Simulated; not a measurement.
# LuRu3B2 (LuB2Ru3-type): exact exchange against the cheap answer, part 2 of 4

Aim: see how the gap and pressure of LuRu3B2 (LuB2Ru3-type) move with the amount and range of exact exchange, and what each run costs.

DFT at several levels, plane waves, PAW. The steps go on from the part before.

## Step 3: PBE0 form (fraction 0.4)

Input file input.yaml:

```yaml
crystal:
  lattice:
    - [5.446531626, 0.0, 0.0]
    - [-2.723265813, 4.7168347507, 0.0]
    - [0.0, 0.0, 3.0076616615]
  atoms:
    - { symbol: Lu, position: [0.0, 0.0, 0.0] }
    - { symbol: B, position: [0.3333333333, 0.6666666667, 0.0] }
    - { symbol: B, position: [0.6666666667, 0.3333333333, 0.0] }
    - { symbol: Ru, position: [0.5, 0.0, 0.5] }
    - { symbol: Ru, position: [0.5, 0.5, 0.5] }
    - { symbol: Ru, position: [0.0, 0.5, 0.5] }
basis:
  ecutwfc: 420
  ecutrho_ratio: 4
kpoints:
  mp_grid: { grid: [4, 4, 6] }
hamiltonian:
  xc: { exchange: pbe, correlation: pbe, exx: { coeff: 0.4 } }
scf:
  occupations: { method: gaussian, width: 0.05 }
  n_extra_bands: 17
output:
  forces: true
  stress: true
  eigenvalues: true
  populations: true
  hubbard: { sites: [{ species: Lu, l: f }] }
  dos: { projected: true, de: 0.02 }
  write_density: true
  write_potential: true
  elf: true
  volumetric_format: npy
```

Run with:

```bash
dft run input.yaml --threads 8 --pin off --max-ram 12288MiB --backend cpu --events-out ev --progress --plain --runs-dir out
```

The program printed:

```text
Warning: output.stress: scf.convergence.dr2_threshold = 1e-7 eV (the SCF's general default) is looser than the 6e-10 eV advised for a printed stress (1e-10 eV for each atom of the cell: 6). What an SCF threshold leaves in a stress goes as its square root, and in the free energy as the threshold itself, and one threshold admits the most on a small cell: of the crystals measured, under no hybrid functional and no lock of the moments, on runs that ended without the residual-converged pass, on stresses that held no estimate of that error, the worst erred by over 100 MPa in a component at 1e-7 eV an atom and by under 5 at 1e-10. Set scf.convergence.dr2_threshold to 6e-10 eV or tighter. The threshold is an SCF's pass mark: one that does not reach it within its budget of iterations ends unconverged, or closes short of it on a stop that the run arms, and scf.convergence.dr2_threshold's page says what that costs each kind of run
Warning: output.stress: scf.exx.energy_threshold = 1e-6 eV is looser than the 6e-8 eV advised for a stress under a hybrid functional (1e-8 eV for each atom of the cell: 6). Every SCF of the exchange loop can meet its threshold on dr2 while the loop round them stops early: no threshold on dr2 bounds what that leaves in the stress. Set scf.exx.energy_threshold to 6e-8 eV or tighter. The threshold is the loop's pass mark: a loop that does not reach it within its budget of cycles ends unconverged, and scf.exx.energy_threshold's page has the law
Warning: RAYON_NUM_THREADS=8 ignored (pool sized by the plan → 8); use --threads N
Lu: projections on atomic orbitals take those of the free atom [Kr 4d10] 4f14 5s2 5p6 5d1 6s2, of charge +0.00 (hamiltonian.pseudopotentials.projection_atoms); the dataset's partial waves leave at most 5.1e-5 of an orbital's norm unspanned inside its sphere
scf.n_extra_bands = 17 over 40 filled bands (N_el = 79.0): the run solves 57 bands
Engine: dft, aarch64-unknown-linux-gnu
Pseudopotentials: kind: paw
Pseudopotential: Lu, paw, valence charge 25, recommended cutoff 420 eV (normal), Lu.paw
Pseudopotential: B, paw, valence charge 3, recommended cutoff 420 eV (normal), B.paw
Pseudopotential: Ru, paw, valence charge 16, recommended cutoff 420 eV (normal), Ru.paw
Functional definition: unnamed
  parameter a_1 = 0.4
  exchange = (1 - a_1)*pbe_x + a_1*exact_x
  correlation = pbe_c
Crystal: 6 atoms, lattice volume = 77.268 Å³
Basis set: ecut = 420 eV, 1517 PW (Γ), exchange–correlation on 80×80×48 points (8 copies of the dense FFT grid, shifted against one another)
Bands: 57, of which v1, the nominal top of the filled ones, is band 40 counted from 1 (39 counted from 0)
Symmetry: 24 space group operations
Space group: P6/mmm (ITA 191), of the structure as read, at distance tolerance 4.3e-5 Å
k-points: 16 of 96
Non-local potential: Lu, projectors of the file, l = 0: 3, l = 1: 2, l = 2: 2, l = 3: 3
Non-local potential: B, projectors of the file, l = 0: 2, l = 1: 2, l = 2: 1
Non-local potential: Ru, projectors of the file, l = 0: 3, l = 1: 2, l = 2: 2, l = 3: 1
PAW form: soft (Blöchl's): semilocal exchange-correlation on the pseudo side does not see the compensation charge
PAW frozen core: Lu, regenerated for the run's functional, and the local potential with it (the file was generated under x = pbe(κ = 0.804, μ = 0.2195149727645171), c = pbe(β = 0.06672455060314922))
PAW frozen core: B, regenerated for the run's functional, and the local potential with it (the file was generated under x = pbe(κ = 0.804, μ = 0.2195149727645171), c = pbe(β = 0.06672455060314922))
PAW frozen core: Ru, regenerated for the run's functional, and the local potential with it (the file was generated under x = pbe(κ = 0.804, μ = 0.2195149727645171), c = pbe(β = 0.06672455060314922))
PAW one-centre angular grid: Lu, 590 points (default); XC on 64 Gauss nodes
PAW one-centre angular grid: B, 110 points (default); XC on 64 Gauss nodes
PAW one-centre angular grid: Ru, 590 points (default); XC on 64 Gauss nodes
Initial density: superposition of atomic densities (neutral atoms: chi_scale 0, normalization atom), corrected by the library's trained network
Initial wavefunctions: pseudopotential atomic-orbital guess
Functional: x = pbe(κ = 0.804, μ = 0.2195149727645171), c = pbe(β = 0.06672455060314922), warm-up for x = 0.6 pbe(κ = 0.804, μ = 0.2195149727645171) + 0.4 exact, c = pbe(β = 0.06672455060314922)
SCF iter   1: F=—  HF=-32683.033028 eV  |F-HF|=—  |Δ(HF+E_count)|=         —  Δρ=4.14e-3  dr2=6.46e-3  ethr=1.77e-3  ⟨swp⟩=7.4  Hψ=3763  notcnv=1
preconditioner: auto → none  [insulator: Δε(μ)=0.092 eV  Ē_g=12.605 eV  σ=0.050 eV  W_gap=0.55  n_scr=32 (ndim 8)  ℏωp=30.8 eV  f_vac=0.000  D(μ)=5.56/eV (n_scr^D=68)]
SCF iter   2: F=—  HF=-32683.031855 eV  |F-HF|=—  |Δ(HF+E_count)|=   1.17e-3  Δρ=1.99e-3  dr2=1.32e-3  ethr=8.17e-6  ⟨swp⟩=4.7  Hψ=2458  notcnv=0  defer=6
SCF iter   3: F=—  HF=-32683.030473 eV  |F-HF|=—  |Δ(HF+E_count)|=   1.38e-3  Δρ=1.14e-3  dr2=2.62e-4  ethr=1.67e-6  ⟨swp⟩=4.1  Hψ=1951  notcnv=0  defer=1
iter 4 solved again at ethr=1.51e-8 eV; its pass at ethr=3.31e-7 eV (dr2=1.19e-5 eV) is discarded
SCF iter   4: F=—  HF=-32683.030495 eV  |F-HF|=—  |Δ(HF+E_count)|=   2.21e-5  Δρ=2.73e-4  dr2=1.20e-5  ethr=1.51e-8  ⟨swp⟩=3.1  Hψ=3240  notcnv=0
SCF iter   5: F=—  HF=-32683.030503 eV  |F-HF|=—  |Δ(HF+E_count)|=   7.71e-6  Δρ=2.93e-5  dr2=3.21e-7  ethr=1.51e-8  ⟨swp⟩=2.9  Hψ=1593  notcnv=0
SCF iter   6: F=—  HF=-32683.030503 eV  |F-HF|=—  |Δ(HF+E_count)|=   1.72e-7  Δρ=7.67e-6  dr2=9.81e-9  ethr=4.06e-10  ⟨swp⟩=3.9  Hψ=1921  notcnv=0
SCF iter   7: F=—  HF=-32683.030503 eV  |F-HF|=—  |Δ(HF+E_count)|=   1.09e-8  Δρ=1.47e-6  dr2=1.07e-9  ethr=1.24e-11  ⟨swp⟩=4.0  Hψ=2046  notcnv=0
SCF iter   8: F=-32683.030503 eV  HF=-32683.030503 eV  |F-HF|=7.28e-11  |Δ(HF+E_count)|=    0.00e0  Δρ=2.63e-7  dr2=4.95e-11  ethr=1.36e-12  ⟨swp⟩=2.4  Hψ=1556  notcnv=0
SCF 1 converged in 8 iterations: F = -32683.030503 eV  dr2 = 4.95e-11
Initial density: handed on by an earlier stage of this run
Initial wavefunctions: those handed on with the density
Functional: x = 0.6 pbe(κ = 0.804, μ = 0.2195149727645171) + 0.4 exact, c = pbe(β = 0.06672455060314922)
Frozen-core exchange: fock
iter 1 solved again at ethr=2.02e-4 eV; its pass at ethr=1.00e-1 eV (dr2=1.59e-1 eV) is discarded
[... 1 line left out ...]
preconditioner: auto → Kerker (q_TF=auto, 2.738 Å⁻¹)  [metal: Δε(μ)=0.214 eV  Ē_g=17.579 eV  σ=0.050 eV  W_gap=0.50  n_scr=32 (ndim 8)  ℏωp=30.8 eV  f_vac=0.000  D(μ)=2.82/eV (n_scr^D=26)]
[... 1 line left out ...]
preconditioner: auto → none  [insulator: Δε(μ)=0.225 eV  Ē_g=17.116 eV  σ=0.050 eV  W_gap=0.50  n_scr=32 (ndim 8)  ℏωp=30.8 eV  f_vac=0.000  D(μ)=2.82/eV (n_scr^D=26)]
[... 6 lines left out ...]
SCF 2 converged in 8 iterations: F = -32685.945833 eV  dr2 = 1.94e-8
hybrid outer 1: dexx = +1.290e-1 eV, tail = 3.35e-1 eV
Frozen-core exchange: fock
[... 1 line left out ...]
preconditioner: auto → none  [insulator: Δε(μ)=0.081 eV  Ē_g=17.324 eV  σ=0.050 eV  W_gap=0.63  n_scr=32 (ndim 8)  ℏωp=30.8 eV  f_vac=0.000  D(μ)=2.70/eV (n_scr^D=26)]
[... 1 line left out ...]
preconditioner: auto → Kerker (q_TF=auto, 2.738 Å⁻¹)  [metal: Δε(μ)=0.045 eV  Ē_g=17.311 eV  σ=0.050 eV  W_gap=0.46  n_scr=32 (ndim 8)  ℏωp=30.8 eV  f_vac=0.000  D(μ)=2.98/eV (n_scr^D=26)]
[... 5 lines left out ...]
SCF 3 converged in 7 iterations: F = -32686.111655 eV  dr2 = 3.28e-9
  Residual-converged pass: ⟨swp⟩=3.6  Hψ=1739  notcnv=0  max |occ|·‖R‖ = 2.4e-6 eV (tolerance 2.4e-6 eV)  dr2=3.28e-9  dr2_onsite=6.16e-9  max |Δocc| = 1.5e-11
hybrid outer 2: dexx = +2.762e-2 eV, tail = 1.98e-1 eV, Δε = 2.07e-1 eV (about 4.55e-1 eV left of the loop's levels)
Frozen-core exchange: fock
[... 1 line left out ...]
preconditioner: auto → none  [insulator: Δε(μ)=0.071 eV  Ē_g=17.318 eV  σ=0.050 eV  W_gap=0.68  n_scr=32 (ndim 8)  ℏωp=30.8 eV  f_vac=0.000  D(μ)=2.20/eV (n_scr^D=8)]
[... 5 lines left out ...]
SCF 4 converged in 6 iterations: F = -32686.154276 eV  dr2 = 2.38e-9
  Residual-converged pass: ⟨swp⟩=4.0  Hψ=2258  notcnv=0  max |occ|·‖R‖ = 2.4e-6 eV (tolerance 2.4e-6 eV)  dr2=2.39e-9  dr2_onsite=1.79e-9  max |Δocc| = 1.3e-10
hybrid outer 3: dexx = +1.632e-2 eV, tail = 1.46e-1 eV, Δε = 6.39e-1 eV (about 2.03e0 eV left of the loop's levels), ΔF = 1.62e-17 eV/Å (tail 3.62e-16)
Frozen-core exchange: fock
[... 1 line left out ...]
preconditioner: auto → none  [insulator: Δε(μ)=0.455 eV  Ē_g=17.326 eV  σ=0.050 eV  W_gap=0.72  n_scr=32 (ndim 8)  ℏωp=30.8 eV  f_vac=0.000  D(μ)=1.57/eV (n_scr^D=6)]
[... 5 lines left out ...]
SCF 5 converged in 6 iterations: F = -32686.181412 eV  dr2 = 1.59e-9
  Residual-converged pass: ⟨swp⟩=3.8  Hψ=1607  notcnv=0  max |occ|·‖R‖ = 2.4e-6 eV (tolerance 2.4e-6 eV)  dr2=1.58e-9  dr2_onsite=1.44e-9  max |Δocc| = 2.3e-12
hybrid outer 4: dexx = +1.037e-2 eV, tail = 3.39e-2 eV, Δε = 5.40e-1 eV (about 9.74e-1 eV left of the loop's levels), ΔF = 1.39e-17 eV/Å (tail 8.33e-17)
Frozen-core exchange: fock
[... 1 line left out ...]
preconditioner: auto → none  [insulator: Δε(μ)=0.064 eV  Ē_g=17.336 eV  σ=0.050 eV  W_gap=0.52  n_scr=32 (ndim 8)  ℏωp=30.8 eV  f_vac=0.000  D(μ)=1.06/eV (n_scr^D=6)]
[... 4 lines left out ...]
SCF 6 converged in 5 iterations: F = -32686.193275 eV  dr2 = 2.79e-9
  Residual-converged pass: ⟨swp⟩=4.0  Hψ=1912  notcnv=0  max |occ|·‖R‖ = 2.4e-6 eV (tolerance 2.4e-6 eV)  dr2=2.81e-9  dr2_onsite=2.69e-9  max |Δocc| = 4.7e-13
hybrid outer 5: dexx = +2.426e-3 eV, tail = 1.79e-2 eV, Δε = 2.57e-1 eV (about 8.93e-1 eV left of the loop's levels), ΔF = 9.25e-18 eV/Å (tail 1.83e-16)
Frozen-core exchange: fock
[... 1 line left out ...]
preconditioner: auto → none  [insulator: Δε(μ)=0.300 eV  Ē_g=17.338 eV  σ=0.050 eV  W_gap=0.84  n_scr=32 (ndim 8)  ℏωp=30.8 eV  f_vac=0.000  D(μ)=1.08/eV (n_scr^D=6)]
[... 4 lines left out ...]
SCF 7 converged in 5 iterations: F = -32686.197461 eV  dr2 = 1.44e-9
  Residual-converged pass: ⟨swp⟩=3.7  Hψ=1941  notcnv=0  max |occ|·‖R‖ = 2.4e-6 eV (tolerance 2.4e-6 eV)  dr2=1.37e-9  dr2_onsite=5.89e-10  max |Δocc| = 1.1e-12
hybrid outer 6: dexx = +1.648e-3 eV, tail = 1.47e-2 eV, Δε = 1.68e-1 eV (about 5.66e-1 eV left of the loop's levels), ΔF = 1.39e-17 eV/Å (tail 2.66e-16)
Frozen-core exchange: fock
[... 1 line left out ...]
preconditioner: auto → none  [insulator: Δε(μ)=0.302 eV  Ē_g=17.339 eV  σ=0.050 eV  W_gap=0.92  n_scr=32 (ndim 8)  ℏωp=30.8 eV  f_vac=0.000  D(μ)=1.08/eV (n_scr^D=6)]
[... 1 line left out ...]
SCF 8 stopped early in 2 iterations: F = -32686.201119 eV  dr2 = 7.40e-5
hybrid outer 7: dexx = +9.586e-4 eV, tail = 1.99e-1 eV, Δε = 1.71e-1 eV (about 3.39e1 eV left of the loop's levels)
Frozen-core exchange: fock
[... 1 line left out ...]
preconditioner: auto → none  [insulator: Δε(μ)=0.248 eV  Ē_g=17.338 eV  σ=0.050 eV  W_gap=0.92  n_scr=32 (ndim 8)  ℏωp=30.8 eV  f_vac=0.000  D(μ)=1.08/eV (n_scr^D=6)]
[... 11 lines left out ...]
SCF iter  12: F=—  HF=-32686.202176 eV  |F-HF|=—  |Δ(HF+E_count)|=   3.85e-6  Δρ=2.36e-5  dr2=2.25e-6  ethr=3.15e-11  ⟨swp⟩=4.1  Hψ=2617  notcnv=0  defer=1
SCF iter  13: F=—  HF=-32686.202183 eV  |F-HF|=—  |Δ(HF+E_count)|=   7.12e-6  Δρ=1.98e-5  dr2=1.70e-6  ethr=3.15e-11  ⟨swp⟩=4.4  Hψ=2323  notcnv=0  defer=1
SCF iter  14: F=—  HF=-32686.202201 eV  |F-HF|=—  |Δ(HF+E_count)|=   1.79e-5  Δρ=1.78e-5  dr2=4.92e-7  ethr=3.15e-11  ⟨swp⟩=5.1  Hψ=3123  notcnv=0
SCF iter  15: F=—  HF=-32686.202206 eV  |F-HF|=—  |Δ(HF+E_count)|=   5.10e-6  Δρ=1.03e-5  dr2=9.77e-8  ethr=3.15e-11  ⟨swp⟩=5.2  Hψ=3076  notcnv=0  defer=1
SCF iter  16: F=—  HF=-32686.202206 eV  |F-HF|=—  |Δ(HF+E_count)|=   8.15e-8  Δρ=4.25e-6  dr2=2.65e-8  ethr=3.15e-11  ⟨swp⟩=3.6  Hψ=2060  notcnv=0  defer=2
SCF iter  17: F=-32686.202206 eV  HF=-32686.202206 eV  |F-HF|=2.16e-9  |Δ(HF+E_count)|=   7.71e-8  Δρ=2.12e-6  dr2=4.50e-9  ethr=1.18e-11  ⟨swp⟩=4.1  Hψ=2162  notcnv=0  defer=1
SCF 9 converged in 17 iterations: F = -32686.202206 eV  dr2 = 4.50e-9
  Residual-converged pass: ⟨swp⟩=4.0  Hψ=1652  notcnv=0  max |occ|·‖R‖ = 2.4e-6 eV (tolerance 2.4e-6 eV)  dr2=4.52e-9  dr2_onsite=3.13e-10  max |Δocc| = 6.1e-15
hybrid outer 8: dexx = +1.177e-3 eV, tail = 9.63e-6 eV, Δε = 1.24e-1 eV (about 4.16e-2 eV left of the loop's levels)
Frozen-core exchange: fock
SCF iter   1: F=—  HF=-32686.202206 eV  |F-HF|=—  |Δ(HF+E_count)|=         —  Δρ=5.65e-6  dr2=2.34e-8  ethr=8.44e-9  ⟨swp⟩=4.3  Hψ=2036  notcnv=0
preconditioner: auto → none  [insulator: Δε(μ)=0.231 eV  Ē_g=17.341 eV  σ=0.050 eV  W_gap=0.92  n_scr=32 (ndim 8)  ℏωp=30.8 eV  f_vac=0.000  D(μ)=1.08/eV (n_scr^D=6)]
SCF iter   2: F=—  HF=-32686.202206 eV  |F-HF|=—  |Δ(HF+E_count)|=   3.43e-8  Δρ=3.81e-6  dr2=6.73e-9  ethr=1.44e-11  ⟨swp⟩=4.2  Hψ=2282  notcnv=0  defer=1
SCF iter   3: F=—  HF=-32686.202206 eV  |F-HF|=—  |Δ(HF+E_count)|=   4.29e-9  Δρ=2.37e-6  dr2=1.73e-9  ethr=5.59e-12  ⟨swp⟩=3.4  Hψ=1738  notcnv=0  defer=2
SCF iter   4: F=-32686.202206 eV  HF=-32686.202206 eV  |F-HF|=3.42e-10  |Δ(HF+E_count)|=  9.35e-10  Δρ=7.62e-7  dr2=3.18e-10  ethr=1.75e-12 (applied; sched 1.46e-12)  ⟨swp⟩=3.1  Hψ=1998  notcnv=0  defer=2
SCF 10 converged in 4 iterations: F = -32686.202206 eV  dr2 = 3.18e-10
  Residual-converged pass: ⟨swp⟩=3.9  Hψ=1681  notcnv=0  max |occ|·‖R‖ = 5.6e-7 eV (tolerance 5.6e-7 eV)  dr2=3.18e-10  dr2_onsite=1.40e-10  max |Δocc| = 5.1e-16
hybrid outer 9: dexx = +5.917e-8 eV, tail = 1.92e-8 eV, Δε = 5.19e-4 eV (about 3.40e-4 eV left of the loop's levels), ΔF = 1.39e-17 eV/Å (tail 9.09e-18)
hybrid SCF converged: 9 outer / 60 inner (+8 warm-up), last move |dexx| = 5.92e-8 eV, tail = 1.92e-8 eV
Stability not checked: this state was not tested for a lower state beside it, because the functional holds exact exchange (a hybrid, or Hartree-Fock), whose exchange loop this test does not read (fock_operator; see scf.lower_state_search)
Free energy (F): -32686.202206 eV
Frozen-core exchange: fock
Harris-Foulkes:  -32686.202206 eV  (|F-HF|=3.42e-10)
Internal energy: -32686.200851 eV  (E = F + TS)
E sigma→0 (E₀):  -32686.201528 eV
Entropy (-TS):   -0.001355 eV (-0.226 meV/atom)
Fermi energy:    18.473678 eV
--- Per-component energies (eV) ---
  E_band       = -454.050016
  E_kinetic    = 2057.022358
  E_local      = -10527.145280  (includes V_loc(G=0)·N_el)
  E_nonlocal   = 1603.780280
  E_hartree    = 4046.124472
  E_xc         = -544.160240
  E_vxc        = -668.980111  (∫ρ·V_xc dr)
  E_exx        = -503.361195  (= α·E_x^exact, valence–valence)
  E_paw        = -17706.685027  (= ΣΔE_a)
  E_vpaw       = -4.254570  (= ΣTr[D̂ρ^β])
  E_aug_tail   = -0.000510  (compensation charges beyond the density's cutoff)
  E_ewald      = -11111.988960
  E_core_change = 0.213252  (= ΣΔE_core)
  E_smearing   = -0.001355  (= −TS)
  E_closure    = -0.000000  (closes the sum)
  Σ components = -32686.202206   (vs F -32686.202206, Δ=0.00e0)
--- Forces (eV/Å), atoms counted from 1 ---
  atom   1  Lu     0.00000000     0.00000000     0.00000000
  atom   2  B     -0.00000000    -0.00000000     0.00000000
  atom   3  B     -0.00000000     0.00000000    -0.00000000
  atom   4  Ru     0.00000000     0.00000000     0.00000000
  atom   5  Ru    -0.00000000    -0.00000000     0.00000000
  atom   6  Ru    -0.00000000    -0.00000000     0.00000000
  max |Σ_I F_I| component: 2.31e-17 eV/Å
--- Stress (GPa, compression-positive) ---
       -5.965665       0.000000       0.000000
        0.000000      -5.965665      -0.000000
        0.000000      -0.000000      -6.204396
  P = ⅓ Tr σ = -6.0452 GPa (-60.452 kbar)
--- Band table (eV; the first three rows and the last of 16) ---
  k-point 0: bands = ["-61.0577", "-60.9615", "-60.9615", "-42.6568", "-29.5916", "-28.9876", "-28.9876", "-28.7496", "-28.6494", "-28.6494", "-28.5266", "-28.5266", "-28.3691", "-11.1746", "-11.1746", "-10.8995", "5.6217", "8.8302", "8.8302", "8.9339", "8.9420", "8.9420", "8.9425", "8.9736", "10.9786", "10.9786", "11.2281", "11.3696", "11.8131", "12.8465", "13.9394", "13.9394", "15.7599", "15.7599", "17.0569", "17.0569", "17.4435", "17.4435", "18.0495", "18.0495", "18.8375", "21.6526", "22.1719", "22.4863", "24.4888", "24.4888", "26.4836", "26.4836", "27.6918", "27.6918", "28.2234", "28.5075", "28.5075", "32.0804", "32.7787", "34.0096", "34.8064"]
  k-point 1: bands = ["-61.0527", "-60.9566", "-60.9566", "-42.6393", "-29.5840", "-28.9792", "-28.9792", "-28.8206", "-28.7191", "-28.7191", "-28.5212", "-28.5212", "-28.3611", "-11.1816", "-11.1463", "-11.1463", "6.2142", "8.8505", "8.8505", "8.8736", "8.8957", "8.9269", "8.9269", "8.9717", "9.4605", "11.6593", "11.6593", "11.6612", "12.9903", "13.8373", "13.9461", "13.9461", "14.3310", "14.3310", "17.1897", "17.1897", "17.3197", "17.3197", "17.6658", "19.9461", "19.9461", "21.7243", "22.5375", "22.8897", "24.1385", "24.1385", "25.6052", "25.6052", "27.5491", "28.1463", "28.1463", "29.8768", "29.8768", "30.2600", "33.5075", "33.5075", "34.4941"]
  k-point 2: bands = ["-61.0427", "-60.9464", "-60.9464", "-42.6040", "-29.5695", "-28.9618", "-28.9605", "-28.9605", "-28.8563", "-28.8563", "-28.5113", "-28.5113", "-28.3538", "-11.7140", "-11.0891", "-11.0891", "7.7421", "7.8726", "8.8330", "8.8942", "8.8942", "8.9002", "8.9002", "8.9674", "9.0203", "11.3716", "12.3422", "12.3422", "13.1270", "13.1270", "13.6297", "15.5287", "15.5287", "15.6670", "16.2722", "16.2722", "16.8618", "17.7748", "17.7748", "19.8929", "19.8929", "21.6922", "22.5903", "23.0510", "23.0510", "25.0463", "26.8765", "27.2807", "27.2807", "27.3811", "27.3811", "28.9185", "31.6074", "31.6074", "32.7125", "32.7125", "33.9082"]
  k-point 15: bands = ["-61.0060", "-60.9740", "-60.9418", "-42.5862", "-29.3224", "-29.0870", "-28.9992", "-28.9638", "-28.9269", "-28.8251", "-28.6533", "-28.5236", "-28.4413", "-11.9485", "-11.0535", "-11.0486", "8.1019", "8.8084", "8.8704", "8.8998", "8.9031", "8.9214", "8.9708", "8.9771", "9.1225", "10.8135", "11.7323", "12.7196", "12.7518", "13.8151", "13.8491", "14.1754", "14.2960", "15.3128", "16.1591", "16.7371", "17.0120", "17.5539", "19.3357", "20.3770", "21.2177", "21.8891", "21.9477", "22.8371", "24.1371", "25.9584", "26.1251", "26.5421", "26.7083", "28.4258", "29.1249", "29.7780", "31.3023", "31.4931", "32.6427", "32.8506", "33.0346"]
--- Löwdin populations: 6 sites ---
  site symbol       q [e]
     0     Lu     24.3662
     1      B      3.5421
     2      B      3.5421
     3     Ru     15.7671
     4     Ru     15.7671
     5     Ru     15.7671
  spilling = 0.003145 (of n_electrons = 79.000000)
--- Occupation matrices: 1 shell (Löwdin-built; ε = 2.00e-2, provisional) ---
  Lu0 f_4F: site group D6h (6/mmm)
  Lu0 f_4F -      Tr n = 6.9980  λ = 1.000 1.000 1.000 1.000 1.000 1.000 1.000  [7× z3 0.14 E1u(0.29)]
  Tr n, λ and their labels are of the run-group-symmetrised matrices; stabiliser: 48 of 48 elements of G0×{1,Θ} (closed), max defect 6.8e-15 at τ = 4.2e-3
```

It took 31 s on 8 threads of Arm Neoverse V2, shared host; peak memory 2 GiB.

This gives: volume 12.878 Å³/atom, pressure -6.05 GPa, metallic.

Counts of states by energy window, in eV from the Fermi level:

```csv
from,to,total,Ru 4d,B 2p,Lu 5d
-7,-6,3.73,2.03,1.07,0.12
-6,-5,3.83,2.51,0.89,0.11
-5,-4,4.95,3.44,0.81,0.32
-4,-3,4.20,3.09,0.58,0.27
-3,-2,4.16,3.30,0.26,0.27
-2,-1,5.24,4.13,0.44,0.40
-1,0,1.75,1.43,0.15,0.10
0,1,1.34,0.97,0.15,0.12
1,2,1.06,0.53,0.16,0.25
2,3,0.91,0.40,0.07,0.31
3,4,1.96,0.88,0.28,0.62
4,5,3.05,1.64,0.44,0.73
5,6,3.29,1.27,0.85,0.83
```

Below -7 eV the file holds 16.2 more states, down to its end at -10 eV.

The projection uses the shells of the potentials' files: it has no valence p orbitals on Lu, so such weight is missing from the shares.

Density in a lattice plane of the grid's cell (edges 5.45 and 5.45 Å, at 0.000 of the third edge), which holds Lu and B.

Ten even steps from ' ' (0.14 e/Å³) to '@' (47.66 e/Å³):
```
**--..                                    ..--**
::                                        ..::::
                                                
                                                
                                                
                                                
                                                
                                                
                                                
                                                
                                                
                                                
                                                
                                                
                                                
                                                
                                                
::::::..                                        
****--..                                    ..--
@@##--                                      --##
```
Columns run along the first of these edges and rows up along the second, over one cell in 24 and 20 even steps from the bottom left corner. Atoms in the plane (fractional): Lu at (0.00, 0.00), B at (0.33, 0.67), B at (0.67, 0.33).

ELF in the same plane.

Ten even steps from '0' (0.01) to '9' (0.86):
```
999620123445544321027999
996201234566654310037999
741012456777754310026888
200124566677654310012443
012345653235654321000000
223466410025654322100011
334676200147754333222223
445776211577644344444443
446776546776544455555554
445676667654445676667654
445555555444567764567764
434444444344677511267754
332222233345774100267643
211000122345652001466432
000000012345653235654321
234421001345677666542100
788862001345777765421014
999973001345666543210269
999972012344554432102699
999951013344444331015999
```
Columns run along the first of these edges and rows up along the second, over one cell in 24 and 20 even steps from the bottom left corner. Atoms in the plane (fractional): Lu at (0.00, 0.00), B at (0.33, 0.67), B at (0.67, 0.33).

Both are smooth fields of the valence electrons: close to the nuclei they are not physical.

Outside the cores ELF peaks at 0.69 beside B, off the lines to its neighbours, 0.7 Å from B.

[end of part 2 of 4]
